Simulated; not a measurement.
# Ti(101) (P6/mmm bulk, slab 8 Å thick) with one adsorbed CO per surface cell: simulated STM

The task: relax Ti(101) (P6/mmm bulk, slab 8 Å thick) with one adsorbed CO per surface cell and compute the vacuum tail of its states by energy, as an STM tip samples it, and see how charge moves on adsorption.

Computed with an electronic-structure code (DFT PBE, scalar-relativistic, plane waves, PAW, unless a step's input says otherwise).

## 1. The system as given

The structure is triclinic, space group P1 (No. 1). The conventional cell has a = 4.567 Å, b = 5.371 Å, c = 30.335 Å, α = 90.00°, β = 90.00°, γ = 115.16°. Ti (site symmetry 1) is surrounded by 7 Ti at 2.64 to 2.99 Å. Around Ti (site symmetry 1) lie 10 Ti at 2.83 to 2.99 Å. Ti (site symmetry 1) is surrounded by 9 Ti at 2.64 to 2.99 Å. Ti (site symmetry 1) has 11 Ti at 2.64 to 2.99 Å as nearest neighbours. Ti (site symmetry 1) has 14 Ti at 2.83 to 2.99 Å as nearest neighbours. Only part of the 14 independent sites is listed.

As a file:

```
CELL_PARAMETERS angstrom
4.56737 0.00000 0.00000
-2.28369 4.86141 0.00000
0.00000 0.00000 30.33519
ATOMIC_POSITIONS crystal
Ti 0.52584 0.05168 0.32965
Ti 0.83101 0.66202 0.34228
Ti 0.13618 0.27235 0.35492
Ti 0.35685 0.71370 0.40546
Ti 0.66202 0.32403 0.41809
Ti 0.96719 0.93437 0.43072
Ti 0.18786 0.37572 0.48126
Ti 0.49303 0.98605 0.49389
Ti 0.79819 0.59639 0.50653
Ti 0.01887 0.03773 0.55706
Ti 0.32403 0.64807 0.56970
Ti 0.62920 0.25841 0.58233
C 0.67145 0.84290 0.63244
O 0.67145 0.84290 0.67035
```

Slab cut from the bulk at the bulk's listed lattice constants, lower half held.

## 2. Relaxing the atoms

The input, input.yaml:

```yaml
crystal:
  lattice:
    - [4.56737483, 0.0, 0.0]
    - [-2.28368742, 4.86141351, 0.0]
    - [0.0, 0.0, 30.3351941109]
  atoms:
    - { symbol: Ti, position: [0.5258406, 0.05168122, 0.3296501075] }
    - { symbol: Ti, position: [0.83100873, 0.66201746, 0.3422842653] }
    - { symbol: Ti, position: [0.13617686, 0.27235371, 0.3549184231] }
    - { symbol: Ti, position: [0.35684933, 0.71369868, 0.4054550711] }
    - { symbol: Ti, position: [0.66201746, 0.32403492, 0.4180892289] }
    - { symbol: Ti, position: [0.96718559, 0.93437117, 0.4307233866] }
    - { symbol: Ti, position: [0.18785807, 0.37571614, 0.4812600347] }
    - { symbol: Ti, position: [0.49302619, 0.98605239, 0.4938941924] }
    - { symbol: Ti, position: [0.79819432, 0.59638863, 0.5065283502] }
    - { symbol: Ti, position: [0.0188668, 0.0377336, 0.5570649982] }
    - { symbol: Ti, position: [0.32403492, 0.64806985, 0.569699156] }
    - { symbol: Ti, position: [0.62920305, 0.25840609, 0.5823333138] }
    - { symbol: C, position: [0.67145086, 0.842901725, 0.6324401301] }
    - { symbol: O, position: [0.67145086, 0.842901725, 0.6703498925] }
basis:
  ecutwfc: 420.0
  fft_grid_basis: typed
kpoints:
  mp_grid: { grid: [6, 5, 1] }
hamiltonian:
  xc: pbe
  pseudopotentials: { kind: paw }
scf:
  occupations: { method: gaussian, width: 0.1 }
output:
  forces: true
  eigenvalues: true
efield:
  axis: 3
  dipole_correction: true
  ramp_width: 0.04
relax:
  adjacent_minimum: "off"
  f_tol: 0.04
  max_steps: 40
  constraints: [{ sites: [0, 1, 2, 3, 4, 5] }]
```

On the command line:

```
> dft run input.yaml --threads 4 --pin off --max-ram 8847MiB --backend cpu --events-out ev --progress --plain --runs-dir out
```

Output:

```text
Warning: RAYON_NUM_THREADS=4 ignored (pool sized by the plan → 4); use --threads N
Engine: dft, x86_64-unknown-linux-gnu
Pseudopotentials: kind: paw
Pseudopotential: Ti, paw, valence charge 12, recommended cutoff 420 eV (normal), Ti.paw
Pseudopotential: C, paw, valence charge 4, recommended cutoff 420 eV (normal), C.paw
Pseudopotential: O, paw, valence charge 6, recommended cutoff 420 eV (normal), O.paw
Functional definition: PBE
  parameter kappa = 0.804
  parameter beta = 0.06672455060314922
  exchange = pbe_x(kappa = kappa, mu = beta*pi^2/3)
  correlation = pbe_c(beta = beta)
Crystal: 14 atoms, lattice volume = 673.560 Å³
Basis set: ecut = 420 eV, 13091 PW (Γ), exchange–correlation on 64×72×432 points (8 copies of the dense FFT grid, shifted against one another)
Bands: 93, of which v1, the nominal top of the filled ones, is band 77 counted from 1 (76 counted from 0)
Symmetry: 1 space group operations
Space group: P1 (ITA 1), of the structure as read, at distance tolerance 8.8e-5 Å
k-points: 16 of 30 (time reversal used)
Non-local potential: Ti, projectors of the file, l = 0: 3, l = 1: 2, l = 2: 3, l = 3: 1
Non-local potential: C, projectors of the file, l = 0: 2, l = 1: 2, l = 2: 1
Non-local potential: O, projectors of the file, l = 0: 2, l = 1: 2, l = 2: 1
PAW form: soft (Blöchl's): semilocal exchange-correlation on the pseudo side does not see the compensation charge
PAW one-centre angular grid: Ti, 590 points (default); XC on 64 Gauss nodes
PAW one-centre angular grid: C, 110 points (default); XC on 64 Gauss nodes
PAW one-centre angular grid: O, 110 points (default); XC on 64 Gauss nodes
Initial density: superposition of atomic densities (neutral atoms: chi_scale 0, normalization atom), corrected by the library's trained network
Initial wavefunctions: pseudopotential atomic-orbital guess
Functional: x = pbe(κ = 0.804, μ = 0.2195149727645171), c = pbe(β = 0.06672455060314922)
SCF iter   1: F=—  HF=-30808.331596 eV  |F-HF|=—  |Δ(HF+E_count)|=         —  Δρ=8.58e-3  dr2=1.36e0  ethr=1.77e-3  p=-0.131 e·Å  D=-3.51e-2 V/Å  ΔV_dip=1.06 eV  dr2_dipole=7.32e-2  V_vac-E_F(+/−)=4.88/3.81 eV  ⟨swp⟩=9.3  Hψ=7248  notcnv=0
efield: sawtooth ramp at fractional position 0.9800 (placed from the atoms, in the widest stretch of the axis that holds none; the zero of the levels goes with the place), width 0.0400; the density the first Hamiltonian is built on has a dipole p = -0.131 e·Å; the dipole correction subtracts the counter field D = -3.51e-2 V/Å, which shifts the + side's vacuum level by +1.06 eV against the − side's; the planar-averaged density in the ramp window peaks in size at 2.8e-6 e/Å³
preconditioner: auto → LDOS  [metal: Δε(μ)=0.010 eV  Ē_g=3.057 eV  σ=0.100 eV  W_gap=0.06  n_scr=114 (ndim 8)  ℏωp=10.7 eV  f_vac=0.599  D(μ)=20.78/eV (n_scr^D=128)  β→1.0]
SCF iter   2: F=—  HF=-30808.279423 eV  |F-HF|=—  |Δ(HF+E_count)|=   5.22e-2  Δρ=5.23e-3  dr2=2.77e-1  ethr=8.80e-4  p=-0.093 e·Å  D=-2.49e-2 V/Å  ΔV_dip=0.75 eV  dr2_dipole=9.21e-3  V_vac-E_F(+/−)=4.78/4.02 eV  ⟨swp⟩=2.6  Hψ=2232  notcnv=0  defer=82
SCF iter   3: F=—  HF=-30808.256840 eV  |F-HF|=—  |Δ(HF+E_count)|=   2.26e-2  Δρ=1.86e-3  dr2=5.54e-2  ethr=1.80e-4  p=-0.095 e·Å  D=-2.56e-2 V/Å  ΔV_dip=0.78 eV  dr2_dipole=1.55e-3  V_vac-E_F(+/−)=4.77/4.00 eV  ⟨swp⟩=2.1  Hψ=1994  notcnv=0  defer=82
SCF iter   4: F=—  HF=-30808.254367 eV  |F-HF|=—  |Δ(HF+E_count)|=   2.47e-3  Δρ=6.40e-4  dr2=5.74e-3  ethr=3.59e-5  p=-0.090 e·Å  D=-2.43e-2 V/Å  ΔV_dip=0.74 eV  dr2_dipole=3.74e-5  V_vac-E_F(+/−)=4.75/4.01 eV  ⟨swp⟩=2.0  Hψ=1793  notcnv=0  defer=82
SCF iter   5: F=—  HF=-30808.254622 eV  |F-HF|=—  |Δ(HF+E_count)|=   2.55e-4  Δρ=1.95e-4  dr2=6.47e-4  ethr=3.73e-6  p=-0.088 e·Å  D=-2.36e-2 V/Å  ΔV_dip=0.72 eV  dr2_dipole=2.50e-5  V_vac-E_F(+/−)=4.74/4.02 eV  ⟨swp⟩=2.0  Hψ=1859  notcnv=0  defer=80
SCF iter   6: F=—  HF=-30808.254755 eV  |F-HF|=—  |Δ(HF+E_count)|=   1.33e-4  Δρ=7.26e-5  dr2=9.60e-5  ethr=4.20e-7  p=-0.087 e·Å  D=-2.35e-2 V/Å  ΔV_dip=0.71 eV  dr2_dipole=9.75e-6  V_vac-E_F(+/−)=4.73/4.02 eV  ⟨swp⟩=2.1  Hψ=1846  notcnv=0  defer=80
SCF iter   7: F=-30808.254779 eV  HF=-30808.254785 eV  |F-HF|=6.51e-6  |Δ(HF+E_count)|=   3.03e-5  Δρ=2.77e-5  dr2=1.19e-5  ethr=2.60e-8  p=-0.087 e·Å  D=-2.35e-2 V/Å  ΔV_dip=0.71 eV  dr2_dipole=1.76e-6  V_vac-E_F(+/−)=4.73/4.02 eV  ⟨swp⟩=19.9  Hψ=6859  notcnv=0
SCF 1 converged in 7 iterations: F = -30808.254779 eV  dr2 = 1.19e-5
relax step   1: F+E_penalty+E_count = -30808.25477894 eV  Δ(F+E_penalty+E_count) = +0.000e0 eV  max|allowed force component| = 2.883e0 eV/Å  Δτ_max = 0.0000 Å  (7 SCF iters, dr2 threshold 4.00e-5 eV, accepted)
[... from here on, the SCF cycles and remarks between the steps are left out ...]
relax step   2: F+E_penalty+E_count = -30808.61856234 eV  Δ(F+E_penalty+E_count) = -3.638e-1 eV  max|allowed force component| = 9.386e-1 eV/Å  Δτ_max = 0.1944 Å  (6 SCF iters, dr2 threshold 1.00e-4 eV, accepted)
relax step   3: F+E_penalty+E_count = -30808.77474363 eV  Δ(F+E_penalty+E_count) = -1.562e-1 eV  max|allowed force component| = 1.808e0 eV/Å  Δτ_max = 0.1946 Å  (7 SCF iters, dr2 threshold 5.51e-5 eV, accepted)
relax step   4: F+E_penalty+E_count = -30808.88197628 eV  Δ(F+E_penalty+E_count) = -1.072e-1 eV  max|allowed force component| = 1.051e0 eV/Å  Δτ_max = 0.1947 Å  (6 SCF iters, dr2 threshold 1.00e-4 eV, accepted)
relax step   5: F+E_penalty+E_count = -30808.96730479 eV  Δ(F+E_penalty+E_count) = -8.533e-2 eV  max|allowed force component| = 9.746e-1 eV/Å  Δτ_max = 0.1950 Å  (5 SCF iters, dr2 threshold 1.00e-4 eV, accepted)
relax step   6: F+E_penalty+E_count = -30809.07727597 eV  Δ(F+E_penalty+E_count) = -1.100e-1 eV  max|allowed force component| = 5.425e-1 eV/Å  Δτ_max = 0.1954 Å  (5 SCF iters, dr2 threshold 1.00e-4 eV, accepted)
relax step   7: F+E_penalty+E_count = -30809.20213860 eV  Δ(F+E_penalty+E_count) = -1.249e-1 eV  max|allowed force component| = 5.186e-1 eV/Å  Δτ_max = 0.1949 Å  (6 SCF iters, dr2 threshold 9.12e-5 eV, accepted)
relax step   8: F+E_penalty+E_count = -30809.30950192 eV  Δ(F+E_penalty+E_count) = -1.074e-1 eV  max|allowed force component| = 5.734e-1 eV/Å  Δτ_max = 0.1999 Å  (6 SCF iters, dr2 threshold 8.33e-5 eV, accepted)
relax step   9: F+E_penalty+E_count = -30809.39737753 eV  Δ(F+E_penalty+E_count) = -8.788e-2 eV  max|allowed force component| = 3.998e-1 eV/Å  Δτ_max = 0.1948 Å  (6 SCF iters, dr2 threshold 1.00e-4 eV, accepted)
relax step  10: F+E_penalty+E_count = -30809.34849624 eV  Δ(F+E_penalty+E_count) = +4.888e-2 eV  max|allowed force component| = 1.675e0 eV/Å  Δτ_max = 0.2000 Å  (6 SCF iters, dr2 threshold 7.77e-5 eV, rejected (line search))
relax step  11: F+E_penalty+E_count = -30809.41776240 eV  Δ(F+E_penalty+E_count) = -2.038e-2 eV  max|allowed force component| = 1.892e-1 eV/Å  Δτ_max = 0.1000 Å  (9 SCF iters, accepted)
relax step  12: F+E_penalty+E_count = -30809.42617091 eV  Δ(F+E_penalty+E_count) = -8.409e-3 eV  max|allowed force component| = 1.243e-1 eV/Å  Δτ_max = 0.1000 Å  (7 SCF iters, dr2 threshold 8.01e-6 eV, accepted)
relax step  13: F+E_penalty+E_count = -30809.43045038 eV  Δ(F+E_penalty+E_count) = -4.279e-3 eV  max|allowed force component| = 7.482e-2 eV/Å  Δτ_max = 0.0903 Å  (6 SCF iters, dr2 threshold 3.46e-6 eV, accepted)
relax step  14: F+E_penalty+E_count = -30809.43224311 eV  Δ(F+E_penalty+E_count) = -1.793e-3 eV  max|allowed force component| = 2.299e-1 eV/Å  Δτ_max = 0.1951 Å  (7 SCF iters, dr2 threshold 2.03e-6 eV, accepted)
relax step  15: F+E_penalty+E_count = -30809.43449400 eV  Δ(F+E_penalty+E_count) = -2.251e-3 eV  max|allowed force component| = 7.579e-2 eV/Å  Δτ_max = 0.0185 Å  (5 SCF iters, dr2 threshold 1.91e-5 eV, accepted)
relax step  16: F+E_penalty+E_count = -30809.43485166 eV  Δ(F+E_penalty+E_count) = -3.577e-4 eV  max|allowed force component| = 3.249e-2 eV/Å  Δτ_max = 0.0556 Å  (8 SCF iters, accepted)
SCF converged after 8 iterations
Free energy (F): -30809.434852 eV
Harris-Foulkes:  -30809.434852 eV  (|F-HF|=4.70e-9)
Internal energy: -30809.345232 eV  (E = F + TS)
E sigma→0 (E₀):  -30809.390042 eV
Entropy (-TS):   -0.089620 eV (-6.401 meV/atom)
Fermi energy:    1.231902 eV
Dipole field:    D = -0.042163 V/Å  (p = -0.156943 e·Å, saw-weighted, corrected)
Work function:   Φ+ = 5.2822 eV   Φ− = 4.0032 eV
Levels:          The Fermi level and band energies are counted from a zero that moves with the ramp; work functions are not
--- Per-component energies (eV) ---
  E_band       = -3712.367856
  E_kinetic    = 3523.224714
  E_local      = -230764.816715  (includes V_loc(G=0)·N_el)
  E_nonlocal   = 177.513595
  E_hartree    = 113530.182674
  E_xc         = -1284.300728
  E_vxc        = -1607.183019  (∫ρ·V_xc dr)
  E_paw        = -12829.614608  (= ΣΔE_a)
  E_vpaw       = -2095.264793  (= ΣTr[D̂ρ^β])
  E_aug_tail   = 0.003912  (compensation charges beyond the density's cutoff)
  E_efield     = 0.003309  (sawtooth field / dipole correction)
  E_vefield    = -6.242377  (∫n·V_field dr)
  E_ewald      = 96838.458615
  E_smearing   = -0.089620  (= −TS)
  E_closure    = 0.000000  (closes the sum)
  Σ components = -30809.434852   (vs F -30809.434852, Δ=0.00e0)
--- Forces (eV/Å), atoms counted from 1 ---
  atom   1  Ti    -0.00825357     0.06926229     0.04622205
  atom   2  Ti     0.00192473    -0.31509633     0.52242804
  atom   3  Ti     0.00118568     0.01230259    -0.03821314
  atom   4  Ti    -0.00593519     0.00801485    -0.05505827
  atom   5  Ti    -0.01518770     0.18550616    -0.39227853
  atom   6  Ti     0.03368531     0.04937749    -0.08452359
  atom   7  Ti    -0.00082439    -0.00385933     0.00255712
  atom   8  Ti    -0.00563206     0.00546318     0.01812884
  atom   9  Ti     0.00037950    -0.01382028     0.01891601
  atom  10  Ti    -0.00823417    -0.00869074     0.02892869
  atom  11  Ti     0.00195375     0.01564215    -0.03248816
  atom  12  Ti     0.00490577     0.00356195    -0.02790887
  atom  13  C      0.00497324     0.01067767     0.00762502
  atom  14  O     -0.00498858    -0.01832902    -0.01439593
  max |Σ_I F_I| component: 6.07e-5 eV/Å
--- Band table (eV; the first three rows and the last of 16) ---
  k-point 0: bands = ["-55.7660", "-55.6950", "-55.5964", "-55.5843", "-55.5513", "-55.5075", "-55.3444", "-55.2909", "-55.2366", "-55.2206", "-55.1994", "-55.1913", "-32.2280", "-32.1368", "-32.0720", "-32.0396", "-32.0284", "-32.0169", "-32.0035", "-31.9923", "-31.9857", "-31.9406", "-31.9123", "-31.8973", "-31.8703", "-31.8602", "-31.8366", "-31.8104", "-31.8034", "-31.7571", "-31.7303", "-31.7199", "-31.6989", "-31.6401", "-31.6130", "-31.6009", "-31.5473", "-31.4967", "-31.4870", "-31.4633", "-31.3967", "-31.3786", "-31.3637", "-31.3135", "-31.3054", "-31.2648", "-31.2562", "-31.2318", "-21.0604", "-8.2943", "-5.3473", "-4.7547", "-4.5421", "-4.2015", "-3.0523", "-1.7914", "-1.1074", "-0.8518", "-0.5066", "-0.3907", "-0.2784", "-0.0874", "-0.0797", "0.0255", "0.0950", "0.1203", "0.1847", "0.2539", "0.3074", "0.3740", "0.4054", "0.5265", "0.5995", "0.6543", "0.7542", "1.0558", "1.2289", "1.3322", "1.5189", "1.5675", "1.6816", "1.7011", "1.9357", "2.0180", "2.0495", "2.1740", "2.1885", "2.2294", "2.2574", "2.3803", "2.4726", "2.5142", "2.5989"]
[... 3 lines left out ...]
--- Relaxed structure (16 steps of the walk, 15 accepted, 0 SCFs on fresh bases) ---
  F+E_penalty+E_count = -30809.43485166 eV   max|allowed force component| = 3.249e-2 eV/Å
  atoms:
    - { symbol: Ti, position: [0.5258406, 0.05168122, 0.3296501075] }
    - { symbol: Ti, position: [0.83100873, 0.66201746, 0.3422842653] }
    - { symbol: Ti, position: [0.13617685999999998, 0.27235371, 0.3549184231] }
    - { symbol: Ti, position: [0.35684932999999996, 0.71369868, 0.40545507109999995] }
    - { symbol: Ti, position: [0.6620174599999998, 0.32403492, 0.41808922889999994] }
    - { symbol: Ti, position: [0.9671855899999999, 0.93437117, 0.4307233865999999] }
    - { symbol: Ti, position: [0.18703350159209553, 0.3715883278561115, 0.48122824972365447] }
    - { symbol: Ti, position: [0.4953199322979391, 0.994222641682415, 0.4940271460357504] }
    - { symbol: Ti, position: [0.8074696354555406, 0.6074407130679581, 0.5074868245192979] }
    - { symbol: Ti, position: [0.014521051006600564, 0.03358443487131953, 0.5611178958319785] }
    - { symbol: Ti, position: [0.34721648497549107, 0.6682388084130589, 0.5669688949700621] }
    - { symbol: Ti, position: [0.6595472903602331, 0.3041803193772274, 0.5892472585121904] }
    - { symbol: C, position: [0.5532145222362211, 0.9123358351423377, 0.6173358223519607] }
    - { symbol: O, position: [0.6644113005945299, 1.1081589408042847, 0.6450826445634417] }
```

Run time: 3.2 min. Hardware: 4 threads of AMD EPYC 9R45 (Zen 5), shared host; peak memory 2 GiB.

Relaxation path:

```
step  energy from step 1 (eV/cell)  largest force component (eV/Å)
   1                        0.0000                          2.8829
   2                       -0.3638                          0.9386
   3                       -0.5200                          1.8079
   4                       -0.6272                          1.0510
   5                       -0.7125                          0.9746
   6                       -0.8225                          0.5425
   7                       -0.9474                          0.5186
   8                       -1.0547                          0.5734
   9                       -1.1426                          0.3998
  10                       -1.0937                          1.6748
  11                       -1.1630                          0.1892
  12                       -1.1714                          0.1243
  13                       -1.1757                          0.0748
  14                       -1.1775                          0.2299
  15                       -1.1797                          0.0758
  16                       -1.1801                          0.0325
```

Step 1 is the start. Step 10 was tried and not accepted.

The cell repeats along c, and a dipole correction in the vacuum removes the field between the copies.

Atoms 1, 2, 3, 4, 5, 6 (counted from 1; the input counts from 0) are held at their places.

This gives work function 5.28 eV (top face), 4.00 eV (bottom face); dipole along +c -0.157 e·Å per cell.

[end of part 1 of 4]
